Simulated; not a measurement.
# LuHfF: what a guessed cell relaxes into

The task: take a trial cell of LuHfF to zero force and stress.

Program: an electronic-structure code. Level of theory: DFT PBE, scalar-relativistic, plane waves, PAW. These are calculated values, not measurements.

## (1) The structure to begin with

The structure is tetragonal, space group P4/mmm (No. 123). Conventional cell: a = 3.754 Å, b = 3.754 Å, c = 3.807 Å, α = 90.00°, β = 90.00°, γ = 90.00°. Lu (site symmetry 4/mmm) has 4 F at 2.65 Å in its first shell of neighbours. Around Hf (site symmetry 4/mmm) lie 2 F at 1.90 Å. F (site symmetry 4/mmm) is surrounded by 2 Hf at 1.90 Å and 4 Lu at 2.65 Å.

Coordinates:

```
CELL_PARAMETERS angstrom
3.75362 0.00000 0.00000
0.00000 3.75362 0.00000
0.00000 0.00000 3.80747
ATOMIC_POSITIONS crystal
Lu 0.00000 0.00000 0.00000
Hf 0.50000 0.50000 0.50000
F 0.50000 0.50000 0.00000
```

The cell is invented: species swapped into a database cell of YCoC (P4/mmm, No. 123), with Lu on the Y sites, Hf on the Co sites and F on the C sites. The dimensions are guesses.

## (2) The guess as it stands, on a coarse mesh

input.yaml

```yaml
crystal:
  lattice:
    - [3.75362277, 0.0, 0.0]
    - [0.0, 3.75362277, 0.0]
    - [0.0, 0.0, 3.80746727]
  atoms:
    - { symbol: Lu, position: [0.0, 0.0, 0.0] }
    - { symbol: Hf, position: [0.5, 0.5, 0.5] }
    - { symbol: F, position: [0.5, 0.5, 0.0] }
basis:
  ecutwfc: 420
kpoints:
  mp_grid: { grid: [4, 4, 4] }
hamiltonian:
  xc: pbe
scf:
  occupations: { method: gaussian, width: 0.1 }
  lower_state_search: "off"
output:
  forces: true
  stress: true
  eigenvalues: true
```

Launch:

```
> dft run input.yaml --threads 1 --pin off --max-ram 2560MiB --backend cpu --events-out ev --progress --plain --runs-dir out
```

Output, cut to the lines that bear on the results:

```text
Warning: RAYON_NUM_THREADS=1 ignored (pool sized by the plan → 1); use --threads N
[...]
Pseudopotentials: kind: paw
Pseudopotential: Lu, paw, valence charge 25, recommended cutoff 420 eV (normal), Lu.paw
Pseudopotential: Hf, paw, valence charge 26, recommended cutoff 420 eV (normal), Hf.paw
Pseudopotential: F, paw, valence charge 7, recommended cutoff 420 eV (normal), F.paw
Functional definition: PBE
[...]
Crystal: 3 atoms, lattice volume = 53.646 Å³
Basis set: ecut = 420 eV, 1029 PW (Γ), exchange–correlation on 54×54×54 points (8 copies of the dense FFT grid, shifted against one another)
Bands: 35, of which v1, the nominal top of the filled ones, is band 29 counted from 1 (28 counted from 0)
Symmetry: 16 space group operations
[...]
SCF iter   9: F=-31260.995273 eV  HF=-31260.995273 eV  |F-HF|=1.82e-8  |Δ(HF+E_count)|=   1.65e-7  Δρ=1.67e-5  dr2=7.91e-8  ethr=1.72e-10  ⟨swp⟩=11.2  Hψ=4396  notcnv=0
[...]
SCF converged after 9 iterations
Free energy (F): -31260.995273 eV
[...]
E sigma→0 (E₀):  -31260.987732 eV
Entropy (-TS):   -0.015082 eV (-5.027 meV/atom)
Fermi energy:    17.999062 eV
[...]
--- Forces (eV/Å), atoms counted from 1 ---
  atom   1  Lu     0.00000000    -0.00000000     0.00000000
  atom   2  Hf     0.00000000     0.00000000     0.00000000
  atom   3  F      0.00000000     0.00000000     0.00000000
[...]
--- Stress (GPa, compression-positive) ---
        4.830354       0.000000       0.000000
        0.000000       4.830354       0.000000
        0.000000       0.000000      59.941925
  P = ⅓ Tr σ = 23.2009 GPa (232.009 kbar)
--- Band table (eV; the first three rows and the last of 18) ---
[...]
```

Wall time 13 s (1 thread of Intel Xeon at 2.50GHz (Skylake/Cascade Lake), shared host); peak memory 0.37 GiB.

Read-out: pressure 23.2 GPa, largest force 0.00 eV/Å, gap on this mesh none (metal). A guess like this is first relaxed loosely on the coarse mesh.

(Continued in part 2 of 3.)
